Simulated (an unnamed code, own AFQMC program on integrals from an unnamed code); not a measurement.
# The chromium atom (septet): quantum Monte Carlo beside coupled cluster, def2-TZVPP, part 2 of 2

unnamed code, Gaussian basis, and an in-house AFQMC program on its integrals; all values are calculated; def2-TZVPP, frozen cores. The steps go on from the part before.

## 9. CCSD(T) on UHF

in.yaml

```yaml
crystal:
  periodic: [false, false, false]
  atoms:
    - {symbol: Cr, position_ang: [0.000000, 0.000000, 0.000000]}
basis:
  gaussian: {orbitals: def2-TZVPP}
magnetization: {spin_polarized: true, initial_magnetization: 6}
correlation: {method: ccsd_t, electrons: outside_noble_gas, hamiltonian_folder: ham}
```

On the command line:

```bash
> dft run in.yaml --threads 1 --pin off --events-out ev --progress --plain --max-ram 16896MiB --backend cuda --devices 0, --max-vram 18GiB
```

What it wrote, shortened:

```text
Functional definition: HF
  name "HF"
  cite "Fock, Z. Phys. 61, 126 (1930) doi:10.1007/BF01340294"
  parent pbe
[...]
451 factors; integrals over basis functions are off by at most 1.5e-4 eV
[...]
mean field -28390.58108797 eV, -1043.3346111558 hartree, gradient 2.1e-6 eV, S^2 12.000049; 5 other end points of the search recorded, 0 dependent functions left out
determinant -28390.58108797 eV, -1043.3346111558 hartree, with singles and doubles -28393.22033778 eV, -1043.4316017973 hartree
determinant -28388.50827696 eV, -1043.2584367562 hartree, with singles and doubles -28390.30165501 eV, -1043.3243421838 hartree
determinant -28388.42418001 eV, -1043.2553462504 hartree, with singles and doubles -28390.19257215 eV, -1043.3203334627 hartree
determinant -28388.30753932 eV, -1043.2510597841 hartree, with singles and doubles -28390.07895691 eV, -1043.3161581798 hartree
9 core orbitals not correlated: weight in the atoms' cores, before any rotation towards them, 1.000 or more for the frozen orbitals, at most 0.000 for the correlated occupied ones
reference -28390.58108797 eV, -1043.3346111558 hartree; 6, 0 occupied and 49, 55 virtual orbitals, 451 factors
second order -2.45560942 eV of doubles, -0.00000000 eV of singles
cycle   1  -2.62452480 eV  change   -2.0e-1 eV  update   1.0e-2
[...]
cycle   7  -2.62645134 eV  change   -4.4e-6 eV  update   3.2e-6
perturbative correction -0.06847784 eV, -0.0025165141 hartree
Total energy: -28393.27601714 eV, -1043.4336479763 hartree
```

It took 12 s on 1 × NVIDIA H100 80GB HBM3 with 1 thread of AMD EPYC 7R13 (Zen 3), shared host.

From the report: ⟨S²⟩ of the determinant 12.000 (pure septet: 12.00); correlation -2.6949 eV; T1 0.018; largest double amplitude 0.03.

This run also writes the integrals to the folder ham.

## 10. CCSDT(Q) on UHF

in.yaml

```yaml
crystal:
  periodic: [false, false, false]
  atoms:
    - {symbol: Cr, position_ang: [0.000000, 0.000000, 0.000000]}
basis:
  gaussian: {orbitals: def2-TZVPP}
magnetization: {spin_polarized: true, initial_magnetization: 6}
correlation: {method: ccsdt_q, electrons: outside_noble_gas}
```

The command is unchanged.

What it wrote, shortened:

```text
Functional definition: HF
  name "HF"
  cite "Fock, Z. Phys. 61, 126 (1930) doi:10.1007/BF01340294"
  parent pbe
[...]
715 factors; integrals over basis functions are off by at most 3.2e-8 eV
[...]
mean field -28390.58108793 eV, -1043.3346111545 hartree, gradient 2.0e-6 eV, S^2 12.000049; 7 other end points of the search recorded, 0 dependent functions left out
determinant -28390.58108793 eV, -1043.3346111545 hartree, with singles and doubles -28393.22032902 eV, -1043.4316014754 hartree
determinant -28388.50828432 eV, -1043.2584370266 hartree, with singles and doubles -28390.30165625 eV, -1043.3243422295 hartree
determinant -28388.42418774 eV, -1043.2553465343 hartree, with singles and doubles -28390.19257501 eV, -1043.3203335679 hartree
determinant -28388.30754738 eV, -1043.2510600804 hartree, with singles and doubles -28390.07895998 eV, -1043.3161582928 hartree
9 core orbitals not correlated: weight in the atoms' cores, before any rotation towards them, 1.000 or more for the frozen orbitals, at most 0.000 for the correlated occupied ones
reference -28390.58108793 eV, -1043.3346111545 hartree; 6, 0 occupied and 49, 55 virtual orbitals, 715 factors
second order -2.45560025 eV of doubles, -0.00000000 eV of singles
cycle   1  -2.57556078 eV  change   -1.2e-1 eV  update   4.8e-2
[...]
cycle  14  -2.70296178 eV  change    4.2e-8 eV  update   1.4e-7
perturbative correction -0.00148927 eV, -0.0000547298 hartree
Total energy: -28393.28553899 eV, -1043.4339978977 hartree
```

It took 19 s on 1 × NVIDIA H100 80GB HBM3 with 1 thread of AMD EPYC 7R13 (Zen 3), shared host.

From the report: ⟨S²⟩ of the determinant 12.000 (pure septet: 12.00); correlation -2.7045 eV; T1 0.018; largest double amplitude 0.03.

## 11. Phaseless AFQMC, CISD trial on UHF

It reads the integrals that the CCSD(T) run on this determinant wrote.

On the command line:

```bash
> afqmc ham --method phaseless --trial cisd --walkers 4000 --populations 20 --least-time 60 --time-step 0.005 --steps-per-block 50 --equilibration-blocks 40 --max-blocks 4000 --target-error 9e-05 --factor-cut 1e-05 --start spin_pure --seed 7658 --release-times 0.24,0.5,1,1.5 --release-step 0.02 --release-every 3 --taylor-order 6
```

What it wrote:

```text
orbitals 55  electrons 6 0  factors 420 of 451
reference energy -1043.33461116 Eh
CCSD correlation -0.09652023 Eh in 8 cycles, weight of the determinant in the CISD state 0.9651
energy of the start -1043.431133 Eh
 block  time / (1/Eh)  mean weight  energy / Eh
     1     0.250  0.9999  -1043.431379
     2     0.500  1.0002  -1043.432110
     3     0.750  0.9998  -1043.432653
     4     1.000  1.0001  -1043.433158
     5     1.250  0.9998  -1043.433274
     6     1.500  1.0000  -1043.433464
     7     1.750  1.0004  -1043.433440
     8     2.000  0.9999  -1043.433676
     9     2.250  1.0001  -1043.433601
    10     2.500  0.9999  -1043.433632
    13     3.250  1.0001  -1043.433766
    16     4.000  1.0000  -1043.433834
    19     4.750  1.0002  -1043.433650
    22     5.500  0.9998  -1043.433991
    25     6.250  0.9997  -1043.433893
    28     7.000  1.0000  -1043.433486
    31     7.750  1.0001  -1043.433492
    34     8.500  1.0000  -1043.433364
    37     9.250  0.9997  -1043.433505
    40    10.000  1.0000  -1043.433486
    43    10.750  0.9998  -1043.433511
    46    11.500  1.0001  -1043.433806
    49    12.250  1.0001  -1043.433837
    52    13.000  1.0001  -1043.432857
    55    13.750  1.0002  -1043.433412
    58    14.500  1.0002  -1043.433632
    61    15.250  0.9995  -1043.433197
    64    16.000  0.9998  -1043.433188
    67    16.750  0.9999  -1043.433001
    70    17.500  0.9999  -1043.433117
    73    18.250  1.0002  -1043.432609
    76    19.000  1.0001  -1043.432994
    79    19.750  1.0000  -1043.432526
    82    20.500  0.9997  -1043.433104
    85    21.250  1.0000  -1043.432935
    88    22.000  1.0001  -1043.432838
    91    22.750  1.0003  -1043.433344
    94    23.500  0.9999  -1043.433675
    97    24.250  1.0002  -1043.433910
   100    25.000  1.0001  -1043.433041
   103    25.750  1.0001  -1043.432196
   106    26.500  0.9999  -1043.433154
   109    27.250  1.0002  -1043.433131
   112    28.000  1.0002  -1043.432414
   115    28.750  0.9998  -1043.432967
   118    29.500  0.9996  -1043.433665
   121    30.250  1.0003  -1043.432492
   124    31.000  1.0002  -1043.432533
   127    31.750  0.9999  -1043.432925
   130    32.500  0.9999  -1043.432539
   133    33.250  1.0007  -1043.432759
   136    34.000  1.0001  -1043.432898
   139    34.750  1.0002  -1043.433193
   142    35.500  1.0001  -1043.432065
   145    36.250  0.9997  -1043.432596
error from the spread of 20 populations
released: time / (1/Eh)  energy / Eh  error  mean overlap
  0.24  -1043.433257  0.000067  0.9977
  0.50  -1043.433497  0.000078  0.9958
  1.00  -1043.433592  0.000199  0.9953
  1.50  -1043.433860  0.000097  0.9939
energy -1043.432999 +/- 0.000057 Eh
```

Energy -28393.2584 ± 0.0015 eV. Caveats: constraint bias not in the error.

## 12. Phaseless AFQMC, single-determinant trial on UHF

It reads the integrals that the CCSD(T) run on this determinant wrote.

On the command line:

```bash
> afqmc ham --method phaseless --trial hf --walkers 4000 --populations 20 --least-time 40 --time-step 0.005 --steps-per-block 20 --equilibration-blocks 160 --max-blocks 4000 --target-error 0.00045 --factor-cut 1e-05 --start spin_pure --seed 30 --taylor-order 6
```

What it wrote:

```text
orbitals 55  electrons 6 0  factors 420 of 451
reference energy -1043.33461116 Eh
CCSD correlation -0.09652023 Eh in 8 cycles, weight of the determinant in the CISD state 0.9651
energy of the start -1043.334611 Eh
 block  time / (1/Eh)  mean weight  energy / Eh
     1     0.100  1.0005  -1043.369081
     2     0.200  1.0009  -1043.388482
     3     0.300  1.0004  -1043.399286
     4     0.400  1.0007  -1043.407999
     5     0.500  1.0009  -1043.413301
     6     0.600  1.0007  -1043.416656
     7     0.700  1.0001  -1043.419189
     8     0.800  1.0001  -1043.421143
     9     0.900  1.0004  -1043.424185
    10     1.000  1.0004  -1043.427185
    15     1.500  1.0001  -1043.430266
    22     2.200  1.0000  -1043.431964
    29     2.900  1.0000  -1043.435922
    36     3.600  1.0000  -1043.434414
    43     4.300  0.9996  -1043.433121
    50     5.000  0.9997  -1043.434821
    57     5.700  0.9997  -1043.433664
    64     6.400  1.0002  -1043.432774
    71     7.100  1.0000  -1043.433844
    78     7.800  1.0001  -1043.434979
    85     8.500  0.9996  -1043.431466
    92     9.200  1.0000  -1043.436621
    99     9.900  1.0002  -1043.432778
   106    10.600  1.0001  -1043.433043
   113    11.300  1.0001  -1043.434542
   120    12.000  1.0001  -1043.435629
   127    12.700  0.9997  -1043.430753
   134    13.400  1.0002  -1043.435134
   141    14.100  1.0000  -1043.433657
   148    14.800  1.0000  -1043.431768
   155    15.500  1.0001  -1043.429690
   162    16.200  1.0001  -1043.432976
   169    16.900  0.9996  -1043.432063
   176    17.600  1.0004  -1043.433311
   183    18.300  1.0001  -1043.426523
   190    19.000  1.0001  -1043.429318
   197    19.700  1.0000  -1043.431017
   204    20.400  1.0000  -1043.430129
   211    21.100  0.9995  -1043.430032
   218    21.800  0.9998  -1043.433037
   225    22.500  1.0003  -1043.435463
   232    23.200  1.0003  -1043.428368
   239    23.900  0.9998  -1043.425921
   246    24.600  0.9997  -1043.429672
   253    25.300  0.9994  -1043.427221
   260    26.000  1.0002  -1043.431712
   267    26.700  1.0002  -1043.434695
   274    27.400  0.9996  -1043.432483
   281    28.100  0.9996  -1043.432345
   288    28.800  1.0000  -1043.427854
   295    29.500  1.0001  -1043.429897
error from the spread of 20 populations
energy -1043.431026 +/- 0.000472 Eh
```

Energy -28393.2047 ± 0.0128 eV. Caveats: constraint bias not in the error.

## 13. Free-projection AFQMC, CISD trial on UHF

It reads the integrals that the CCSD(T) run on this determinant wrote.

On the command line:

```bash
> afqmc ham --method free --trial cisd --walkers 4000 --time-step 0.03 --max-blocks 4000 --target-error 0.00018 --factor-cut 1e-05 --seed 6005 --times 0,0.3,0.6,1.2,1.8,2.4,3.6,4.8,6 --taylor-order 8
```

What it wrote:

```text
orbitals 55  electrons 6 0  factors 420 of 451
reference energy -1043.33461116 Eh
CCSD correlation -0.09652023 Eh in 8 cycles, weight of the determinant in the CISD state 0.9651
repeat  energy at the last time / Eh  error
    10  -1043.433988  0.000093
    20  -1043.434024  0.000067
    30  -1043.434006  0.000051
time / (1/Eh)  energy / Eh  error  mean overlap
  0.00  -1043.431131  0.000003  1.0362
  0.30  -1043.432890  0.000012  1.0344
  0.60  -1043.433360  0.000015  1.0324
  1.20  -1043.433683  0.000016  1.0311
  1.80  -1043.433811  0.000019  1.0304
  2.40  -1043.433901  0.000021  1.0278
  3.60  -1043.433893  0.000030  1.0253
  4.80  -1043.433972  0.000036  1.0199
  6.00  -1043.433987  0.000053  1.0152
energy -1043.433987 +/- 0.000053 Eh
```

Energy -28393.2853 ± 0.0014 eV. Caveats: remainder of the start not in the error.

## 14. AFQMC on the ladder

On the UHF determinant, counted from CCSDT(Q) (a yardstick, not exact):

```tsv
level	energy (eV)	from CCSDT(Q) (kcal/mol)	statistical error (kcal/mol)
HF	-28390.5811	+62.37	
MP2	-28393.0367	+5.74	
CCSD	-28393.2075	+1.80	
CCSD(T)	-28393.2760	+0.22	
CCSDT(Q)	-28393.2855	0.00	
Phaseless AFQMC, CISD trial, step 0.005, 4000 walkers	-28393.2584	+0.63	0.04
Phaseless AFQMC, single-determinant trial, step 0.005, 4000 walkers	-28393.2047	+1.86	0.30
Free-projection AFQMC, CISD trial, step 0.03, 4000 walkers	-28393.2853	+0.01	0.03
```

The functionals' totals stand on their own zeros and serve differences with other points: PBE -28414.090 eV; r2SCAN -28419.944 eV; PBE0 -28414.831 eV; B3LYP -28420.933 eV; wB97M-V -28418.385 eV; B2PLYP -28412.874 eV.

## 15. Summary of results

What follows sums up all 2 parts.

```
                                                      quantity                  value
                                  CCSD(T) on UHF from CCSDT(Q)         +0.22 kcal/mol
              Phaseless AFQMC, CISD trial on UHF from CCSDT(Q)  +0.63 ± 0.04 kcal/mol
Phaseless AFQMC, single-determinant trial on UHF from CCSDT(Q)  +1.86 ± 0.30 kcal/mol
        Free-projection AFQMC, CISD trial on UHF from CCSDT(Q)  +0.01 ± 0.03 kcal/mol
```

In words: On UHF the phaseless walk with the CISD trial lies +0.63 kcal/mol from CCSDT(Q), 18 times its error bar. A single-determinant trial moves the result by +1.24 kcal/mol. Free projection has no constraint; at the last time it gives +0.01 ± 0.03 kcal/mol, and from a start that isn't spin pure other spins can mix in. Error bars are statistical and leave out the constraint, the time step and what remains of the start.
